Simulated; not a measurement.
# Be: response to strain

Aim: deform Be (zz strain of -2 %) and compute stress, forces and field gradients with LAPW, PAW and all-electron datasets made for the crystal.

Method: DFT PBEsol, scalar-relativistic.

**1. The system as given**

Symmetry: P4_2/mnm, No. 136, tetragonal system. Conventional cell: a = 3.747 Å, b = 3.747 Å, c = 2.281 Å, α = 90.00°, β = 90.00°, γ = 90.00°. Be (site symmetry m2m) is surrounded by 11 Be at 2.15 to 2.28 Å.

As a file:

```xyz
4
Lattice="3.7468 0.0000 0.0000 0.0000 3.7468 0.0000 0.0000 0.0000 2.2813" Properties=species:S:1:pos:R:3 pbc="T T T"
Be    1.1143    1.1143    0.0000
Be    2.6325    2.6325    0.0000
Be    0.7591    2.9877    1.1406
Be    2.9877    0.7591    1.1406
```

Atoms are numbered in the order of the input: Be1, Be2, Be3, Be4.

**2. After the deformation**

Space group P4_2/mnm before, P4_2/mnm after.

**3. All-electron LAPW**

input.yaml reads:

```yaml
crystal:
  lattice:
    - [3.746814, 0.0, 0.0]
    - [0.0, 3.746814, 0.0]
    - [0.0, 0.0, 2.2356544]
  atoms:
    - { symbol: Be, position: [0.297408, 0.297408, 0.0] }
    - { symbol: Be, position: [0.702592, 0.702592, 0.0] }
    - { symbol: Be, position: [0.202592, 0.797408, 0.5] }
    - { symbol: Be, position: [0.797408, 0.202592, 0.5] }
kpoints:
  mp_grid: { grid: [9, 9, 14] }
  band_path:
    path:
      - [0.0, 0.0, 0.0]
      - [0.0, 0.5, 0.0]
      - [0.5, 0.5, 0.0]
      - [0.0, 0.0, 0.0]
      - [0.0, 0.0, 0.5]
      - [0.0, 0.5, 0.5]
      - [0.5, 0.5, 0.5]
      - [0.0, 0.0, 0.5]
      - [0.0, 0.5, 0.0]
    npoints: 5
scf:
  occupations: { method: fermi_dirac, width: 0.05 }
hamiltonian:
  xc: pbesol
  pseudopotentials: { kind: all_electron, lapw: { basis_error: 0.001 } }
output:
  forces: true
  stress: true
  eigenvalues: true
```

On the command line:

```bash
$ dft run input.yaml --threads 1 --pin off --max-ram 6144MiB --backend cpu --events-out ev --progress --plain --runs-dir out
```

Standard output, shortened:

```text
LAPW: plane waves up to 6.447 Å⁻¹, error target 1.0e-3 eV per atom; small_component_spin mean_spin; Be in spheres of 1.073 Å, 4 of its electrons in bands, Dirac shells []
[...]
Pseudopotentials: kind: all_electron
Pseudopotential: Be, LAPW, valence charge 4, Koelling and Harmon's equation, gaussian nucleus
Functional definition: PBEsol
[...]
Crystal: 4 atoms, lattice volume = 31.385 Å³
Basis set: ecut = 158.34608880621673 eV, 137 PW (Γ), exchange–correlation at level 2
Bands: 12, of which v1, the nominal top of the filled ones, is band 8 counted from 1 (7 counted from 0)
Symmetry: 16 space group operations
Space group: P42/mnm (ITA 136), of the structure as read, at distance tolerance 3.2e-5 Å
k-points: 120 of 1134
[...]
SCF iter   1: F=—  HF=-1597.838239 eV  |F-HF|=—  |Δ(HF+E_count)|=         —  Δρ=1.51e-2  dr2=7.09e-2  ethr=4.44e-4  ⟨swp⟩=2.8  Hψ=13299  notcnv=0
[...]
SCF iter   5: F=-1597.794416 eV  HF=-1597.794416 eV  |F-HF|=5.20e-10  |Δ(HF+E_count)|=   3.28e-7  Δρ=2.16e-6  dr2=9.33e-10  ethr=9.72e-9  ⟨swp⟩=2.0  Hψ=3377  notcnv=0
[...]
NSCF: frozen V_eff on 41 k-points
SCF converged after 5 iterations
Free energy (F): -1597.794416 eV
[...]
E sigma→0 (E₀):  -1597.792335 eV
Entropy (-TS):   -0.004163 eV (-1.041 meV/atom)
Fermi energy:    8.521229 eV
[...]
--- Forces (eV/Å), atoms counted from 1 ---
  atom   1  Be     0.05208650     0.05208650    -0.00000000
  atom   2  Be    -0.05208650    -0.05208650     0.00000000
  atom   3  Be    -0.05208650     0.05208650     0.00000000
  atom   4  Be     0.05208650    -0.05208650    -0.00000000
[...]
--- Stress (GPa, compression-positive) ---
        0.718341      -0.000000       0.000000
       -0.000000       0.718341       0.000000
        0.000000       0.000000       2.949280
  P = ⅓ Tr σ = 1.4620 GPa (14.620 kbar)
--- Band table (eV; the first three rows and the last of 120) ---
  k-point 0: bands = ["-90.5031", "-90.4762", "-90.4762", "-90.4646", "-2.7024", "3.4047", "3.9795", "7.4056", "7.4056", "13.2294", "13.2294", "15.8237"]
[...]
```

Wall time 7.9 s (1 thread of Arm Neoverse V1, shared host); peak memory 0.27 GiB.

In short: pressure 1.46 GPa; no gap; largest force 0.074 eV/Å.

**4. PAW with frozen cores**

input.yaml reads:

```yaml
crystal:
  lattice:
    - [3.746814, 0.0, 0.0]
    - [0.0, 3.746814, 0.0]
    - [0.0, 0.0, 2.2356544]
  atoms:
    - { symbol: Be, position: [0.297408, 0.297408, 0.0] }
    - { symbol: Be, position: [0.702592, 0.702592, 0.0] }
    - { symbol: Be, position: [0.202592, 0.797408, 0.5] }
    - { symbol: Be, position: [0.797408, 0.202592, 0.5] }
kpoints:
  mp_grid: { grid: [9, 9, 14] }
scf:
  occupations: { method: fermi_dirac, width: 0.05 }
hamiltonian:
  xc: pbesol
  pseudopotentials: { kind: paw }
output:
  forces: true
  stress: true
  eigenvalues: true
  efg: { contact_densities: true }
  write_density: true
  write_potential: true
  elf: true
  volumetric_format: npy
```

On the command line:

```bash
$ dft run input.yaml --threads 1 --pin off --max-ram 6144MiB --backend cpu --events-out ev --progress --plain --runs-dir out
```

Standard output, shortened:

```text
[...]
Pseudopotentials: kind: paw
Pseudopotential: Be, paw, valence charge 2, recommended cutoff 420 eV (normal)
[... 1 set-up line as earlier in the session ...]
[...]
Crystal: 4 atoms, lattice volume = 31.385 Å³
Basis set: ecut = 420 eV, 615 PW (Γ), exchange–correlation on 54×54×30 points (8 copies of the dense FFT grid, shifted against one another)
Bands: 8, of which v1, the nominal top of the filled ones, is band 4 counted from 1 (3 counted from 0)
[... 2 set-up lines as earlier in the session ...]
k-points: 120 of 1134
[...]
SCF iter   1: F=—  HF=-361.181554 eV  |F-HF|=—  |Δ(HF+E_count)|=         —  Δρ=1.96e-3  dr2=8.21e-4  ethr=1.77e-3  ⟨swp⟩=5.7  Hψ=7117  notcnv=0
[...]
        0.814868      -0.000000       0.000000
       -0.000000       0.814868       0.000000
        0.000000       0.000000       3.041199
  P = ⅓ Tr σ = 1.5570 GPa (15.570 kbar)
--- PAW observables at the nuclei: V_zz in 10²¹ V/m², potentials from the cell's mean, atoms counted from 1 ---
  atom   1  Be V_zz =    +0.147955   η = 0.1634   by run symmetry: allowed
            electrostatic potential = -242.709808 V   contact ρ = 235.746538 e/Å³
  atom   2  Be V_zz =    +0.147955   η = 0.1634   by run symmetry: allowed
            electrostatic potential = -242.709808 V   contact ρ = 235.746538 e/Å³
  atom   3  Be V_zz =    +0.147955   η = 0.1634   by run symmetry: allowed
            electrostatic potential = -242.709808 V   contact ρ = 235.746538 e/Å³
  atom   4  Be V_zz =    +0.147955   η = 0.1634   by run symmetry: allowed
            electrostatic potential = -242.709808 V   contact ρ = 235.746538 e/Å³
--- Band table (eV; the first three rows and the last of 120) ---
  k-point 0: bands = ["-3.1993", "2.9095", "3.4838", "6.9101", "6.9101", "12.7305", "12.7305", "15.3249"]
[...]
```

It took 3.3 s on 1 thread of Arm Neoverse V1, shared host; peak memory 0.31 GiB.

Read from it: pressure 1.56 GPa; no gap; largest force 0.073 eV/Å; Vzz Be1 0.15 (η = 0.16) (10²¹ V/m²).

Density in a lattice plane of the grid's cell (edges 3.75 and 3.75 Å, at 0.000 of the third edge), which holds Be.

Ten even steps from ' ' (0.07 e/Å³) to '@' (0.31 e/Å³):
```
******############**************############****
****################************######%%######**
########%%%%%%%%%%%%##########******####%%%%####
######%%%%%%@@@@@@%%%%%%%%##**++====++**##%%####
######%%%%@@@@@@@@@@@@@@%%##**--....::==**######
######%%%%@@@@@@@@@@@@@@@@%%**--    ..--**######
****####%%@@@@@@@@@@@@@@@@%%##==::..::==****##**
******##%%%%@@@@@@@@@@@@@@@@%%**++++++**********
++****####%%@@@@@@@@@@@@@@@@@@%%%%########******
++******##%%%%@@@@@@@@@@@@@@@@@@@@@@%%%%##******
++******########%%%%@@@@@@@@@@@@@@@@@@%%####****
************++++++**%%@@@@@@@@@@@@@@@@%%%%##****
****##****==::..::==##%%@@@@@@@@@@@@@@@@%%####**
########**--..    --**%%@@@@@@@@@@@@@@@@%%%%####
########**==::....--**##%%@@@@@@@@@@@@@@%%%%####
######%%##**++====++**##%%%%%%%%@@@@@@%%%%%%####
######%%%%####******##########%%%%%%%%%%%%######
****######%%######************################**
******############**************############****
********########******++++++******########******
```
Columns run along the first of these edges and rows up along the second, over one cell in 24 and 20 even steps from the bottom left corner. Atoms in the plane (fractional): Be at (0.30, 0.30), Be at (0.70, 0.70).

ELF in the same plane.

Ten even steps from ' ' (0.00) to '@' (0.80):
```
************######********++++++****************
**********############****++++========++********
********####%%%%%%%%%%##**++--::....::--==++****
****######%%%%@@@@@@%%##**==::        ..--==****
**######%%%%@@@@@@@@@@%%**--..          ..--++**
**####%%%%@@@@@@@@@@@@%%**--..          ..--++**
****##%%%%@@@@@@@@@@@@%%**==..          ..--==**
****####%%@@@@@@@@@@@@%%##++--..      ..::==++++
******####%%%%%%%%%%%%%%####++==--------==++++++
******************####%%%%%%####****************
**++++++==--------==++####%%%%%%%%%%%%%%####****
**++++==::..      ..--++##%%@@@@@@@@@@@@%%####**
****==--..          ..==**%%@@@@@@@@@@@@%%%%##**
****++--..          ..--**%%@@@@@@@@@@@@%%%%####
****++--..          ..--**%%@@@@@@@@@@%%%%######
******==--..        ::==**##%%@@@@@@%%%%######**
******++==--::....::--++**##%%%%%%%%%%####******
**********++========++++****############********
******************++++++********######**********
++**********************************************
```
Columns run along the first of these edges and rows up along the second, over one cell in 24 and 20 even steps from the bottom left corner. Atoms in the plane (fractional): Be at (0.30, 0.30), Be at (0.70, 0.70).

Both are smooth fields of the valence electrons: close to the nuclei they are not physical.

Outside the cores ELF peaks at 0.80 between the atoms, 1.3 Å from Be.

**5. Datasets made for this crystal**

input.yaml, as its differences from that of step 4:

```diff
@@ -16,3 +16,3 @@
   xc: pbesol
-  pseudopotentials: { kind: paw }
+  pseudopotentials: { kind: all_electron, datasets: crystal }
 output:
@@ -22,5 +22 @@
   efg: { contact_densities: true }
-  write_density: true
-  write_potential: true
-  elf: true
-  volumetric_format: npy
```

On the command line:

```bash
$ dft run input.yaml --threads 1 --pin off --max-ram 6144MiB --backend cpu --events-out ev --progress --plain --runs-dir out
```

Standard output, shortened:

```text
[...]
band count auto-derived: 9 (N_el = 8.0; filled up to band 4; 8 by the electrons, moments and atoms)
[...]
[... 1 set-up line as earlier in the session ...]
Pseudopotential: Be, paw, valence charge 2, recommended cutoff 240 eV (normal), Koelling and Harmon's equation, gaussian nucleus
[... 1 set-up line as earlier in the session ...]
[...]
Crystal: 4 atoms, lattice volume = 31.385 Å³
Basis set: ecut = 240 eV, 265 PW (Γ), exchange–correlation on 40×40×24 points (8 copies of the dense FFT grid, shifted against one another)
Bands: 9, of which v1, the nominal top of the filled ones, is band 4 counted from 1 (3 counted from 0)
[... 2 set-up lines as earlier in the session ...]
k-points: 120 of 1134
[...]
SCF iter   1: F=—  HF=-1597.138625 eV  |F-HF|=—  |Δ(HF+E_count)|=         —  Δρ=2.40e-2  dr2=1.01e-1  ethr=1.25e-3  ⟨swp⟩=3.9  Hψ=7445  notcnv=0
[...]
        0.712735      -0.000000       0.000000
       -0.000000       0.712735       0.000000
        0.000000       0.000000       2.936379
  P = ⅓ Tr σ = 1.4539 GPa (14.539 kbar)
--- PAW observables at the nuclei: V_zz in 10²¹ V/m², potentials from the cell's mean, atoms counted from 1 ---
  atom   1  Be V_zz =    +0.151060   η = 0.1681   by run symmetry: allowed
            electrostatic potential = -241.961689 V   contact ρ = 235.778520 e/Å³
  atom   2  Be V_zz =    +0.151060   η = 0.1681   by run symmetry: allowed
            electrostatic potential = -241.961689 V   contact ρ = 235.778520 e/Å³
  atom   3  Be V_zz =    +0.151060   η = 0.1681   by run symmetry: allowed
            electrostatic potential = -241.961689 V   contact ρ = 235.778520 e/Å³
  atom   4  Be V_zz =    +0.151060   η = 0.1681   by run symmetry: allowed
            electrostatic potential = -241.961689 V   contact ρ = 235.778520 e/Å³
--- Band table (eV; the first three rows and the last of 120) ---
  k-point 0: bands = ["-2.7025", "3.4046", "3.9792", "7.4055", "7.4055", "13.2290", "13.2290"]
[...]
```

It took 5.3 s on 1 thread of Arm Neoverse V1, shared host; peak memory 0.31 GiB.

Read from it: pressure 1.45 GPa; no gap; largest force 0.074 eV/Å; Vzz Be1 0.15 (η = 0.17) (10²¹ V/m²).

**6. Stress and forces compared**

Stress (GPa, compression positive):

```tsv
method	xx	yy	zz	yz	xz	xy
LAPW	0.72	0.72	2.95	0.00	0.00	0.00
PAW	0.81	0.81	3.04	0.00	0.00	0.00
crystal datasets	0.71	0.71	2.94	0.00	0.00	0.00
```

Forces (eV/Å):

```tsv
atom	LAPW x	LAPW y	LAPW z	PAW x	PAW y	PAW z	crystal datasets x	crystal datasets y	crystal datasets z
Be1	0.052	0.052	0.000	0.052	0.052	0.000	0.052	0.052	0.000
Be2	-0.052	-0.052	0.000	-0.052	-0.052	0.000	-0.052	-0.052	0.000
Be3	-0.052	0.052	0.000	-0.052	0.052	0.000	-0.052	0.052	0.000
Be4	0.052	-0.052	0.000	0.052	-0.052	0.000	0.052	-0.052	0.000
```

```
          method  pressure (GPa)  largest force (eV/Å)  Vzz Be1 (10²¹ V/m²)  SCF cycles, all passes
            LAPW            1.46                 0.074                    –                       5
             PAW            1.56                 0.073                 0.15                       6
crystal datasets            1.45                 0.074                 0.15                       5
```

**7. Outcome**

| quantity | value |
| --- | --- |
| pressure | LAPW 1.46, PAW 1.56, crystal datasets 1.45 GPa |
| largest shear or deviatoric stress (LAPW) | 1.49 GPa |

In words: The largest part of the stress beyond the pressure is 1.49 GPa in size, in the zz component; the atoms are carried along and not relaxed. No run of the undeformed cell stands beside it, so the pressure holds what the given cell had before the change. PAW: stress within 0.10 GPa of LAPW, forces within 1 meV/Å. Crystal datasets: stress within 0.01 GPa of LAPW, forces within 1 meV/Å.
